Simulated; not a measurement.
# TePb2S (R-3m): notebook, part 2 of 2

Earlier steps stand in the parts before.

### 3 Relaxation of cell and atoms, PBEsol, target pressure 30 GPa, at which the enthalpy is minimised

Contents of input.yaml:

```yaml
crystal:
  lattice:
    - [2.2219760738, 1.2828584843, 7.2598916063]
    - [-2.2219760738, 1.2828584843, 7.2598916063]
    - [0.0, -2.5657169687, 7.2598916063]
  atoms:
    - { symbol: Pb, position: [0.258288, 0.258288, 0.258288] }
    - { symbol: Pb, position: [0.741712, 0.741712, 0.741712] }
    - { symbol: Te, position: [0.5, 0.5, 0.5] }
    - { symbol: S, position: [0.0, 0.0, 0.0] }
hamiltonian:
  xc: pbesol
  pseudopotentials: { kind: paw }
kpoints:
  mp_grid: { grid: [7, 7, 7] }
scf:
  occupations: { method: fermi_dirac, width: 0.05 }
output:
  forces: true
  stress: true
  eigenvalues: true
  write_density: true
  write_potential: true
  elf: true
  volumetric_format: npy
relax:
  f_tol: 0.01
  max_steps: 40
  cell: { stress_tol: 0.05, p_target: 30.0 }
```

Potentials or basis: built-in PAW.

The run is started by

```console
$ dft run input.yaml --threads 2 --pin off --max-ram 5632MiB --backend cpu --events-out ev --progress --plain --runs-dir out
```

What it wrote:

```text
Warning: RAYON_NUM_THREADS=2 ignored (pool sized by the plan → 2); use --threads N
basis.fft_grid_basis auto: the FFT boxes are laid along the combinations [[1, -1, 0], [0, 1, 0], [0, -1, 1]] of the cell's own vectors, 4.444, 7.700 and 4.444 Å long. The dense box has 30×54×30 points. Along the cell's own vectors, as sized, it would have 54×54×54, 3.24 times as many. Of the 12 symmetry operations that the crystal satisfies within crystal.symmetry.tolerance (time reversal apart; of a slab, those that keep its plane) the dense box along the cell's own vectors carries 12, and the one as laid loses 8 of those. basis.fft_grid_basis: typed keeps the cell's own vectors: state it where this run's energies or levels are differenced outside the engine with another run's, or held beside a run that keeps those vectors. Those combinations have planes normal to reciprocal vector 3, as the cell's own vectors have. Each planar average written beside output.write_density, output.write_potential has a row for each plane of the box: 30. The volumetric files lie along those combinations, not along the cell's own vectors: a cube or XSF file states them, and fields.json those of NumPy files.
Engine: dft, aarch64-unknown-linux-gnu
Pseudopotentials: kind: paw
Pseudopotential: Pb, paw, valence charge 14, recommended cutoff 420 eV (normal), Pb.paw
Pseudopotential: Te, paw, valence charge 16, recommended cutoff 420 eV (normal), Te.paw
Pseudopotential: S, paw, valence charge 6, recommended cutoff 420 eV (normal), S.paw
Functional definition: PBEsol
[... 255 lines left out ...]
--- Band table (eV; the first three rows and the last of 44) ---
  k-point 0: bands = ["-21.8114", "-21.8114", "-21.8111", "-21.7979", "-21.7979", "-1.9582", "-1.9582", "-1.9073", "-1.9073", "-1.9070", "-1.5669", "-1.5669", "-1.5665", "-1.4007", "-1.4007", "-0.3639", "4.2581", "9.3437", "10.1222", "11.6264", "11.6309", "11.6309", "12.7400", "12.7400", "12.7490", "13.2059", "13.2136", "13.2136", "19.4670", "19.4670"]
  k-point 1: bands = ["-21.8115", "-21.8114", "-21.8111", "-21.7979", "-21.7979", "-1.9339", "-1.9339", "-1.9116", "-1.8865", "-1.8863", "-1.5878", "-1.5800", "-1.5797", "-1.4304", "-1.4304", "-0.1642", "4.1794", "8.5746", "9.2901", "11.1811", "11.2964", "11.2995", "12.4448", "12.4521", "13.9120", "13.9289", "13.9359", "15.3059", "19.9597", "19.9600"]
  k-point 2: bands = ["-21.8116", "-21.8113", "-21.8110", "-21.7979", "-21.7979", "-1.9074", "-1.8643", "-1.8641", "-1.8307", "-1.8307", "-1.6593", "-1.6183", "-1.6179", "-1.5126", "-1.5126", "0.4471", "3.7367", "7.1889", "8.2990", "10.9564", "10.9583", "11.8404", "11.8460", "11.9344", "15.3765", "15.3859", "15.7986", "18.3986", "19.8088", "20.8288"]
  k-point 43: bands = ["-21.8114", "-21.8113", "-21.8113", "-21.7978", "-21.7978", "-1.8837", "-1.8163", "-1.7845", "-1.7666", "-1.7360", "-1.6985", "-1.6756", "-1.6751", "-1.6336", "-1.6080", "1.9516", "2.4309", "6.1805", "7.0605", "10.0560", "10.7616", "12.3100", "12.8685", "13.7477", "14.2097", "16.9729", "18.0644", "18.9603", "19.6982", "20.4996"]
--- Relaxed structure (16 steps of the walk, 15 accepted, 1 SCFs on fresh bases) ---
  F+E_penalty+E_count = -31295.09859657 eV   max|allowed force component| = 1.273e-3 eV/Å   (the final SCF, on the basis selected at the relaxed cell)
  cell:  # Å, volume = 78.8594 Å³
    - [2.4059263143160816, 1.3890622052117645, 3.9327652676204603]
    - [-2.4059263143160816, 1.3890622052117645, 3.9327652676204603]
    - [1.0467475885199903e-33, -2.778124410450616, 3.9327652676108937]
  atoms:
    - { symbol: Pb, position: [0.25010012544390764, 0.25010012544390764, 0.2501001254439076] }
    - { symbol: Pb, position: [0.7498998745560923, 0.7498998745560923, 0.7498998745560922] }
    - { symbol: Te, position: [0.5, 0.5, 0.5] }
    - { symbol: S, position: [-3.4846320115271224e-20, -3.484632011527112e-20, -3.4846320114438314e-20] }
```

v_z.tsv:

```text
# z_ang	v_es[eV]	v_tot[eV]
# format = dft-planar-average/11
# xc	pbesol
# density_cutoff_ev	1680
# datasets	Pb=:simpson_from_first_knot:soft:shift=-1150160	Te=:simpson_from_first_knot:soft:shift=-1325009	S=:simpson_from_first_knot:soft:shift=-322627
# lattice	2.405926314	1.389062205	3.932765268
# lattice	-2.405926314	1.389062205	3.932765268
# lattice	0.000000000	-2.778124410	3.932765268
# sites	4
# site	82	-0.000000000	-0.000000000	2.950755260
# site	82	-0.000000000	-0.000000000	8.847540543
# site	52	-0.000000000	-0.000000000	5.899147901
# site	16	-0.000000000	-0.000000000	-0.000000000
0.000000	9.336032e0	-2.032513e0
0.133751	9.081937e0	-2.299499e0
0.267502	8.500297e0	-2.933948e0
0.401253	7.954279e0	-3.579242e0
0.535005	7.679859e0	-3.981489e0
0.668756	7.726733e0	-4.075699e0
[... 28 lines left out ...]
4.547539	8.500297e0	-2.933948e0
4.681290	9.081937e0	-2.299499e0
```

It took 1.8 min on 2 threads of Arm Neoverse V1, shared host; peak memory 0.5 GiB.

Results:

| Item | Value |
| --- | --- |
| Free energy | -31295.0986 eV |
| Relaxed volume | 19.71 Å³/atom |
| Relaxed cell | a = 4.815 Å, b = 4.815 Å, c = 4.815 Å, α = 59.96°, β = 59.96°, γ = 59.96° |
| Space group after relaxing (to 0.05 Å) | Fm-3m (No. 225) |
| Energy change on relaxing (the enthalpy is what falls) | +720.4 meV/atom |
| Ionic steps | 16 |
| Pressure after relaxing | 30.0 GPa |
| Band gap on the k mesh | none (metal or under the smearing width) |

The path:
```
step  energy change (eV)  largest force (eV/Å)  volume (Å³)
   1              0.0000                0.0385       124.17
   2              0.1151                0.1455       106.85
   3              1.3726                0.1580        91.30
   4              2.3837                0.0587        85.27
   5              2.1317                0.0035        86.54
   6              2.1190                0.0036        86.58
   7              2.1948                0.0062        86.08
   8              2.3388                0.0247        85.05
   9              2.5204                0.0854        83.56
  10              2.7396                0.1888        81.60
  11              3.0035                0.3516        79.36
  12              3.1670                0.2338        77.72
  13              3.0702                0.4539        77.99
  14              2.8735                0.0108        78.90
  15              2.8813                0.0010        78.86
  16              2.8817                0.0013        78.86
```

Final structure:
```cif
data_structure
_symmetry_space_group_name_H-M 'P 1'
_symmetry_Int_Tables_number 1
_cell_length_a 4.8150
_cell_length_b 4.8150
_cell_length_c 4.8150
_cell_angle_alpha 59.956
_cell_angle_beta 59.956
_cell_angle_gamma 59.956
_cell_volume 78.86
loop_
_atom_site_label
_atom_site_type_symbol
_atom_site_fract_x
_atom_site_fract_y
_atom_site_fract_z
_atom_site_occupancy
Pb1 Pb 0.25010 0.25010 0.25010 1
Pb2 Pb 0.74990 0.74990 0.74990 1
Te1 Te 0.50000 0.50000 0.50000 1
S1 S 0.00000 0.00000 0.00000 1
```

Caveat: the volume moved by over 15 %; the plane-wave basis is chosen anew once the cell has moved, so the energies of steps on either side of that aren't comparable; the PAW data sets come from PBE, with cores solved anew for the run's functional, which leaves a small shift of forces and pressure. The run has no spin-orbit coupling, so splittings on Pb, Te are missing.
